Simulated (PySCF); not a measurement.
# TlI at other levels of theory

Aim: see what other levels and later steps give for TlI.

Method: method and basis as typed in the scripts; program: PySCF 2.14.0.

4 further runs of the same task are left out: 3 for a known fault of the program, 1 that didn't finish.

## 1. The starting structure

TlI: 2 atoms, charge 0, spin multiplicity 1.

Bond lengths: Tl1–I2 2.603 Å.

## 2. The run that the others are compared with

input.py

```python
from pyscf import gto, scf, mp

mol = gto.M(
    atom='Tl 0 0 0; I 0 0 2.603',
    basis='crenbl',
    ecp={'Tl': 'crenbl', 'I': 'crenbl'},
    charge=0,
    spin=0,
    verbose=4,
)
mf = scf.UHF(mol)
mf.kernel()
mp.MP2(mf).kernel()
mf.dip_moment()
print('orbital energies (hartree):', [e[max(0, n-3):n+3].round(4) for e, n in zip(mf.mo_energy, mol.nelec)])
```

Run with:

```bash
$ OMP_NUM_THREADS=1 python input.py
```

Its log is not repeated here.

It gives: E(SCF) = -159.589588 Eh, 11 cycles, E(MP2) − E(SCF) = -0.42279 Eh, μ = 3.27 D (of the SCF density).

The bond length is a typed value, not an optimised one.

## 3. Stability test

Variant 1 changes step after the SCF: mp2 → stability.

input.py: that of step 2 with these lines changed.

```diff
@@ -1,2 +1,2 @@
-from pyscf import gto, scf, mp
+from pyscf import gto, scf
 
@@ -12,3 +12,3 @@
 mf.kernel()
-mp.MP2(mf).kernel()
+mf.stability(internal=True, external=True)
 mf.dip_moment()
```

Run with:

```bash
$ OMP_NUM_THREADS=1 python input.py
```

The program printed:

```text
PySCF version 2.14.0

[INPUT] verbose = 4
[INPUT] num. atoms = 2
[INPUT] num. electrons = 30
[INPUT] charge = 0
[INPUT] spin (= nelec alpha-beta = 2S) = 0
[INPUT] symmetry False subgroup None
[INPUT] Mole.unit = angstrom
[INPUT] Symbol           X                Y                Z      unit          X                Y                Z       unit  Magmom
[INPUT]  1 Tl     0.000000000000   0.000000000000   0.000000000000 AA    0.000000000000   0.000000000000   0.000000000000 Bohr   0.0
[INPUT]  2 I      0.000000000000   0.000000000000   2.603000000000 AA    0.000000000000   0.000000000000   4.918957102243 Bohr   0.0

nuclear repulsion = 44.9282226712716
number of shells = 20
number of NR pGTOs = 64
number of NR cGTOs = 64
basis = crenbl
ecp = {'Tl': 'crenbl', 'I': 'crenbl'}

******** <class 'pyscf.scf.uhf.UHF'> ********
method = UHF
initial guess = minao
damping factor = 0
level_shift factor = 0
DIIS = <class 'pyscf.scf.diis.CDIIS'>
diis_start_cycle = 1
diis_space = 8
diis_damp = 0
SCF conv_tol = 1e-09
SCF conv_tol_grad = None
SCF max_cycles = 50
direct_scf = True
direct_scf_tol = 1e-13
number electrons alpha = 15  beta = 15
Set gradient conv threshold to 3.16228e-05
init E= -146.686050616748
[... the frontier-level lines of each cycle are left out ...]
cycle= 1 E= -158.939307260788  delta_E= -12.3  |g|= 1.41  |ddm|= 13.6
cycle= 2 E= -159.475958796956  delta_E= -0.537  |g|= 0.614  |ddm|= 9.96
cycle= 3 E= -159.588717302119  delta_E= -0.113  |g|= 0.026  |ddm|= 2.74
cycle= 4 E= -159.589457440772  delta_E= -0.00074  |g|= 0.0109  |ddm|= 0.187
cycle= 5 E= -159.589566096752  delta_E= -0.000109  |g|= 0.00312  |ddm|= 0.045
cycle= 6 E= -159.589585889575  delta_E= -1.98e-05  |g|= 0.000917  |ddm|= 0.0204
cycle= 7 E= -159.589587565007  delta_E= -1.68e-06  |g|= 0.000301  |ddm|= 0.00563
cycle= 8 E= -159.589587827676  delta_E= -2.63e-07  |g|= 7.28e-05  |ddm|= 0.00221
cycle= 9 E= -159.589587839342  delta_E= -1.17e-08  |g|= 2.27e-05  |ddm|= 0.000485
cycle= 10 E= -159.589587840582  delta_E= -1.24e-09  |g|= 8.5e-06  |ddm|= 0.000146
cycle= 11 E= -159.589587840841  delta_E= -2.59e-10  |g|= 3.32e-06  |ddm|= 7.39e-05
Extra cycle  E= -159.589587840869  delta_E= -2.75e-11  |g|= 2.07e-06  |ddm|= 1.6e-05
converged SCF energy = -159.589587840869  <S^2> = 2.1838886e-10  2S+1 = 1
uhf_internal: lowest eigs of H = [0.124051   0.12406448 0.3291136 ]
<class 'pyscf.scf.uhf.UHF'> wavefunction is stable in the internal stability analysis
uhf_real2complex: lowest eigs of H = [0.14060259 0.14060642 0.14061844]
<class 'pyscf.scf.uhf.UHF'> wavefunction is stable in the real -> complex stability analysis
uhf_external: lowest eigs of H = [0.062025   0.0620346  0.14010224]
<class 'pyscf.scf.uhf.UHF'> wavefunction is stable in the UHF/UKS -> GHF/GKS stability analysis
Dipole moment(X, Y, Z, Debye):  0.00000,  0.00000, -3.27362
orbital energies (hartree): [array([-0.3602, -0.3602, -0.3177,  0.0234,  0.0234,  0.0922]), array([-0.3602, -0.3602, -0.3177,  0.0234,  0.0234,  0.0922])]
```

Run time: 2.3 s. Hardware: 1 thread of Intel Xeon 6975P-C, shared host.

Result: E(SCF) = -159.589588 Eh (no change), 11 cycles, μ = 3.27 D, internal stable; real -> complex stable; UHF/UKS -> GHF/GKS stable.

## 4. 0.5*hf+0.5*b88,lyp (UKS)

Variant 2 changes functional: none (Hartree–Fock) → 0.5*hf+0.5*b88,lyp; SCF type: UHF → UKS; step after the SCF: mp2 → analyze.

input.py: that of step 2 with these lines changed.

```diff
@@ -1,2 +1,2 @@
-from pyscf import gto, scf, mp
+from pyscf import gto, dft
 
@@ -10,5 +10,5 @@
 )
-mf = scf.UHF(mol)
+mf = dft.UKS(mol, xc='0.5*hf+0.5*b88,lyp')
 mf.kernel()
-mp.MP2(mf).kernel()
+mf.mulliken_pop()
 mf.dip_moment()
```

Run with:

```bash
$ OMP_NUM_THREADS=1 python input.py
```

The program printed:

```text
[... 20 set-up lines left out, the same as in an earlier log ...]
******** <class 'pyscf.dft.uks.UKS'> ********
method = UKS
[... 13 set-up lines left out, the same as in an earlier log ...]
XC library pyscf.dft.libxc version 7.0.0
    S. Lehtola, C. Steigemann, M. J.T. Oliveira, and M. A.L. Marques.,  SoftwareX 7, 1–5 (2018)
XC functionals = 0.5*hf+0.5*b88,lyp
    A. D. Becke.,  Phys. Rev. A 38, 3098 (1988)
    C. Lee, W. Yang, and R. G. Parr.,  Phys. Rev. B 37, 785 (1988)
    B. Miehlich, A. Savin, H. Stoll, and H. Preuss.,  Chem. Phys. Lett. 157, 200 (1989)
radial grids:
    Treutler-Ahlrichs [JCP 102, 346 (1995); DOI:10.1063/1.469408] (M4) radial grids
[... 1 set-up line left out, the same as in an earlier log ...]
becke partition: Becke, JCP 88, 2547 (1988); DOI:10.1063/1.454033
pruning grids: <function nwchem_prune>
grids dens level: 3
symmetrized grids: False
atomic radii adjust function: <function treutler_atomic_radii_adjust>
small_rho_cutoff = 0
[... 1 set-up line left out, the same as in an earlier log ...]
tot grids = 44888
init E= -149.296584744996
[... the frontier-level lines of each cycle are left out ...]
cycle= 1 E= -161.056815091353  delta_E= -11.8  |g|= 1.73  |ddm|= 10.8
cycle= 2 E= -161.16092624479  delta_E= -0.104  |g|= 1.26  |ddm|= 15.3
cycle= 3 E= -161.964514974207  delta_E= -0.804  |g|= 0.274  |ddm|= 7.41
cycle= 4 E= -162.027773710619  delta_E= -0.0633  |g|= 0.058  |ddm|= 2.13
cycle= 5 E= -162.029179309431  delta_E= -0.00141  |g|= 0.0166  |ddm|= 0.147
cycle= 6 E= -162.029328673481  delta_E= -0.000149  |g|= 0.00359  |ddm|= 0.0381
cycle= 7 E= -162.029344450187  delta_E= -1.58e-05  |g|= 0.000946  |ddm|= 0.0183
cycle= 8 E= -162.029345306887  delta_E= -8.57e-07  |g|= 0.000227  |ddm|= 0.00521
cycle= 9 E= -162.029345359813  delta_E= -5.29e-08  |g|= 5.35e-05  |ddm|= 0.00123
cycle= 10 E= -162.029345362935  delta_E= -3.12e-09  |g|= 8.44e-06  |ddm|= 0.00023
cycle= 11 E= -162.029345363045  delta_E= -1.1e-10  |g|= 1.62e-06  |ddm|= 3.83e-05
Extra cycle  E= -162.029345363046  delta_E= -1.08e-12  |g|= 9.86e-07  |ddm|= 1.01e-05
converged SCF energy = -162.029345363046  <S^2> = 1.1226575e-12  2S+1 = 1
 ** Mulliken pop       alpha | beta **
pop of  0 Tl 6s       -0.28980 | -0.28980
pop of  0 Tl 7s        0.68679 | 0.68679
pop of  0 Tl 8s        0.58441 | 0.58441
pop of  0 Tl 6px      -0.00097 | -0.00097
pop of  0 Tl 6py      -0.00097 | -0.00097
pop of  0 Tl 6pz      -0.00761 | -0.00761
pop of  0 Tl 7px       0.02881 | 0.02881
pop of  0 Tl 7py       0.02881 | 0.02881
pop of  0 Tl 7pz       0.17686 | 0.17686
pop of  0 Tl 8px       0.02873 | 0.02873
pop of  0 Tl 8py       0.02873 | 0.02873
pop of  0 Tl 8pz       0.00375 | 0.00375
pop of  0 Tl 5dxy      0.48431 | 0.48431
pop of  0 Tl 5dyz      0.48519 | 0.48519
pop of  0 Tl 5dz^2     0.48619 | 0.48619
pop of  0 Tl 5dxz      0.48519 | 0.48519
pop of  0 Tl 5dx2-y2    0.48431 | 0.48431
pop of  0 Tl 6dxy      0.42774 | 0.42774
pop of  0 Tl 6dyz      0.42510 | 0.42510
pop of  0 Tl 6dz^2     0.42408 | 0.42408
pop of  0 Tl 6dxz      0.42510 | 0.42510
pop of  0 Tl 6dx2-y2    0.42774 | 0.42774
pop of  0 Tl 7dxy      0.08619 | 0.08619
pop of  0 Tl 7dyz      0.09224 | 0.09224
pop of  0 Tl 7dz^2     0.09971 | 0.09971
pop of  0 Tl 7dxz      0.09224 | 0.09224
pop of  0 Tl 7dx2-y2    0.08619 | 0.08619
pop of  0 Tl 8dxy      0.00177 | 0.00177
pop of  0 Tl 8dyz      0.01659 | 0.01659
pop of  0 Tl 8dz^2    -0.01612 | -0.01612
pop of  0 Tl 8dxz      0.01659 | 0.01659
pop of  0 Tl 8dx2-y2    0.00177 | 0.00177
pop of  1 I 5s       -1.19950 | -1.19950
pop of  1 I 6s        1.58855 | 1.58855
pop of  1 I 7s        0.65293 | 0.65293
pop of  1 I 5px      -0.04910 | -0.04910
pop of  1 I 5py      -0.04910 | -0.04910
pop of  1 I 5pz      -0.04789 | -0.04789
pop of  1 I 6px       0.43932 | 0.43932
pop of  1 I 6py       0.43932 | 0.43932
pop of  1 I 6pz       0.43049 | 0.43049
pop of  1 I 7px       0.53326 | 0.53326
pop of  1 I 7py       0.53326 | 0.53326
pop of  1 I 7pz       0.42408 | 0.42408
pop of  1 I 4dxy      0.23457 | 0.23457
pop of  1 I 4dyz      0.23427 | 0.23427
pop of  1 I 4dz^2     0.23448 | 0.23448
pop of  1 I 4dxz      0.23427 | 0.23427
pop of  1 I 4dx2-y2    0.23456 | 0.23456
pop of  1 I 5dxy      0.26093 | 0.26093
pop of  1 I 5dyz      0.26062 | 0.26062
pop of  1 I 5dz^2     0.26014 | 0.26014
pop of  1 I 5dxz      0.26062 | 0.26062
pop of  1 I 5dx2-y2    0.26095 | 0.26095
pop of  1 I 6dxy      0.42232 | 0.42232
pop of  1 I 6dyz      0.42216 | 0.42216
pop of  1 I 6dz^2     0.42247 | 0.42247
pop of  1 I 6dxz      0.42216 | 0.42216
pop of  1 I 6dx2-y2    0.42231 | 0.42231
pop of  1 I 7dxy      0.08218 | 0.08218
pop of  1 I 7dyz      0.08378 | 0.08378
pop of  1 I 7dz^2     0.08597 | 0.08597
pop of  1 I 7dxz      0.08378 | 0.08378
pop of  1 I 7dx2-y2    0.08218 | 0.08218
In total            15.00000 | 15.00000
 ** Mulliken atomic charges   ( Nelec_alpha | Nelec_beta ) **
charge of  0Tl =      0.40060  (     6.29970      6.29970 )
charge of  1I =     -0.40060  (     8.70030      8.70030 )
Dipole moment(X, Y, Z, Debye): -0.00000,  0.00000, -3.26094
orbital energies (hartree): [array([-0.2989, -0.2989, -0.2685, -0.0324, -0.0324,  0.0339]), array([-0.2989, -0.2989, -0.2685, -0.0324, -0.0324,  0.0339])]
```

It took 2.8 s on 1 thread of Intel Xeon 6975P-C, shared host.

This run: E(SCF) = -162.029345 Eh, 11 cycles, μ = 3.26 D.

## 5. X3lyp (UKS)

Variant 3 changes functional: none (Hartree–Fock) → x3lyp; SCF type: UHF → UKS; step after the SCF: mp2 → analyze.

input.py: that of step 2 with these lines changed.

```diff
@@ -1,2 +1,2 @@
-from pyscf import gto, scf, mp
+from pyscf import gto, dft
 
@@ -10,5 +10,5 @@
 )
-mf = scf.UHF(mol)
+mf = dft.UKS(mol, xc='x3lyp')
 mf.kernel()
-mp.MP2(mf).kernel()
+mf.mulliken_pop()
 mf.dip_moment()
```

Run with:

```bash
$ OMP_NUM_THREADS=1 python input.py
```

The program printed:

```text
[... 37 set-up lines left out, the same as in an earlier log ...]
XC functionals = x3lyp
    X. Xu and W. A. Goddard.,  Proc. Natl. Acad. Sci. U. S. A. 101, 2673 (2004)
[... 11 set-up lines left out, the same as in an earlier log ...]
init E= -150.342592146835
[... the frontier-level lines of each cycle are left out ...]
cycle= 1 E= -161.7081546106  delta_E= -11.4  |g|= 1.95  |ddm|= 9.14
cycle= 2 E= -159.986312386175  delta_E= 1.72  |g|= 1.88  |ddm|= 19.5
cycle= 3 E= -162.527950281541  delta_E= -2.54  |g|= 0.673  |ddm|=   13
cycle= 4 E= -162.930410174734  delta_E= -0.402  |g|= 0.122  |ddm|=  5.4
cycle= 5 E= -162.935178747539  delta_E= -0.00477  |g|= 0.0593  |ddm|= 0.533
cycle= 6 E= -162.938235861721  delta_E= -0.00306  |g|= 0.0153  |ddm|= 0.295
cycle= 7 E= -162.938342851554  delta_E= -0.000107  |g|= 0.00587  |ddm|= 0.0323
cycle= 8 E= -162.93837223968  delta_E= -2.94e-05  |g|= 0.000706  |ddm|= 0.0222
cycle= 9 E= -162.938372463225  delta_E= -2.24e-07  |g|= 0.000189  |ddm|= 0.0036
cycle= 10 E= -162.938372476588  delta_E= -1.34e-08  |g|= 1.6e-05  |ddm|= 0.000428
cycle= 11 E= -162.938372476703  delta_E= -1.14e-10  |g|= 6.14e-06  |ddm|= 0.000103
Extra cycle  E= -162.938372476684  delta_E= 1.82e-11  |g|= 7.9e-06  |ddm|= 6.75e-05
converged SCF energy = -162.938372476684  <S^2> = 1.5987212e-14  2S+1 = 1
 ** Mulliken pop       alpha | beta **
pop of  0 Tl 6s       -0.28853 | -0.28853
pop of  0 Tl 7s        0.68106 | 0.68106
pop of  0 Tl 8s        0.59323 | 0.59323
pop of  0 Tl 6px      -0.00113 | -0.00113
pop of  0 Tl 6py      -0.00113 | -0.00113
pop of  0 Tl 6pz      -0.00750 | -0.00750
pop of  0 Tl 7px       0.03223 | 0.03223
pop of  0 Tl 7py       0.03223 | 0.03223
pop of  0 Tl 7pz       0.16522 | 0.16522
pop of  0 Tl 8px       0.03431 | 0.03431
pop of  0 Tl 8py       0.03431 | 0.03431
pop of  0 Tl 8pz       0.00385 | 0.00385
pop of  0 Tl 5dxy      0.48946 | 0.48946
pop of  0 Tl 5dyz      0.49051 | 0.49051
pop of  0 Tl 5dz^2     0.49155 | 0.49155
pop of  0 Tl 5dxz      0.49051 | 0.49051
pop of  0 Tl 5dx2-y2    0.48946 | 0.48946
pop of  0 Tl 6dxy      0.42587 | 0.42587
pop of  0 Tl 6dyz      0.42340 | 0.42340
pop of  0 Tl 6dz^2     0.42246 | 0.42246
pop of  0 Tl 6dxz      0.42340 | 0.42340
pop of  0 Tl 6dx2-y2    0.42587 | 0.42587
pop of  0 Tl 7dxy      0.08292 | 0.08292
pop of  0 Tl 7dyz      0.08865 | 0.08865
pop of  0 Tl 7dz^2     0.09527 | 0.09527
pop of  0 Tl 7dxz      0.08865 | 0.08865
pop of  0 Tl 7dx2-y2    0.08292 | 0.08292
pop of  0 Tl 8dxy      0.00175 | 0.00175
pop of  0 Tl 8dyz      0.01693 | 0.01693
pop of  0 Tl 8dz^2    -0.01726 | -0.01726
pop of  0 Tl 8dxz      0.01693 | 0.01693
pop of  0 Tl 8dx2-y2    0.00175 | 0.00175
pop of  1 I 5s       -1.21613 | -1.21613
pop of  1 I 6s        1.61182 | 1.61182
pop of  1 I 7s        0.65089 | 0.65089
pop of  1 I 5px      -0.04833 | -0.04833
pop of  1 I 5py      -0.04833 | -0.04833
pop of  1 I 5pz      -0.04777 | -0.04777
pop of  1 I 6px       0.42437 | 0.42437
pop of  1 I 6py       0.42437 | 0.42437
pop of  1 I 6pz       0.42083 | 0.42083
pop of  1 I 7px       0.53820 | 0.53820
pop of  1 I 7py       0.53820 | 0.53820
pop of  1 I 7pz       0.43760 | 0.43760
pop of  1 I 4dxy      0.23523 | 0.23523
pop of  1 I 4dyz      0.23491 | 0.23491
pop of  1 I 4dz^2     0.23501 | 0.23501
pop of  1 I 4dxz      0.23491 | 0.23491
pop of  1 I 4dx2-y2    0.23522 | 0.23522
pop of  1 I 5dxy      0.26623 | 0.26623
pop of  1 I 5dyz      0.26605 | 0.26605
pop of  1 I 5dz^2     0.26593 | 0.26593
pop of  1 I 5dxz      0.26605 | 0.26605
pop of  1 I 5dx2-y2    0.26626 | 0.26626
pop of  1 I 6dxy      0.41996 | 0.41996
pop of  1 I 6dyz      0.41965 | 0.41965
pop of  1 I 6dz^2     0.41956 | 0.41956
pop of  1 I 6dxz      0.41965 | 0.41965
pop of  1 I 6dx2-y2    0.41994 | 0.41994
pop of  1 I 7dxy      0.07858 | 0.07858
pop of  1 I 7dyz      0.08025 | 0.08025
pop of  1 I 7dz^2     0.08292 | 0.08292
pop of  1 I 7dxz      0.08025 | 0.08025
pop of  1 I 7dx2-y2    0.07858 | 0.07858
In total            15.00000 | 15.00000
 ** Mulliken atomic charges   ( Nelec_alpha | Nelec_beta ) **
charge of  0Tl =      0.38169  (     6.30915      6.30915 )
charge of  1I =     -0.38169  (     8.69085      8.69085 )
Dipole moment(X, Y, Z, Debye):  0.00000, -0.00000, -3.11882
orbital energies (hartree): [array([-0.2558, -0.2558, -0.2308, -0.0559, -0.0559,  0.008 ]), array([-0.2558, -0.2558, -0.2308, -0.0559, -0.0559,  0.008 ])]
```

Wall time 2.9 s (1 thread of Intel Xeon 6975P-C, shared host).

This run: E(SCF) = -162.938372 Eh, 11 cycles, μ = 3.12 D.

## 6. Side by side

```
                     run  E(SCF) (hartree)  from base (eV)  cycles  gap (eV)  SCF dipole (D)               after the SCF
                    base       -159.589588               0      11      9.28            3.27  MP2 correlation -11.505 eV
          stability test       -159.589588          0.0000      11      9.28            3.27                      stable
0.5*hf+0.5*b88,lyp (UKS)       -162.029345  not comparable      11      6.42            3.26                         n/a
             x3lyp (UKS)       -162.938372  not comparable      11      4.76            3.12                         n/a
```

Wall time on 1 thread of Intel Xeon 6975P-C, shared host, start-up included: base 0.96 s; stability test 2.3 s; 0.5*hf+0.5*b88,lyp (UKS) 2.8 s; x3lyp (UKS) 2.9 s.

A lower total energy from another functional means nothing by itself.
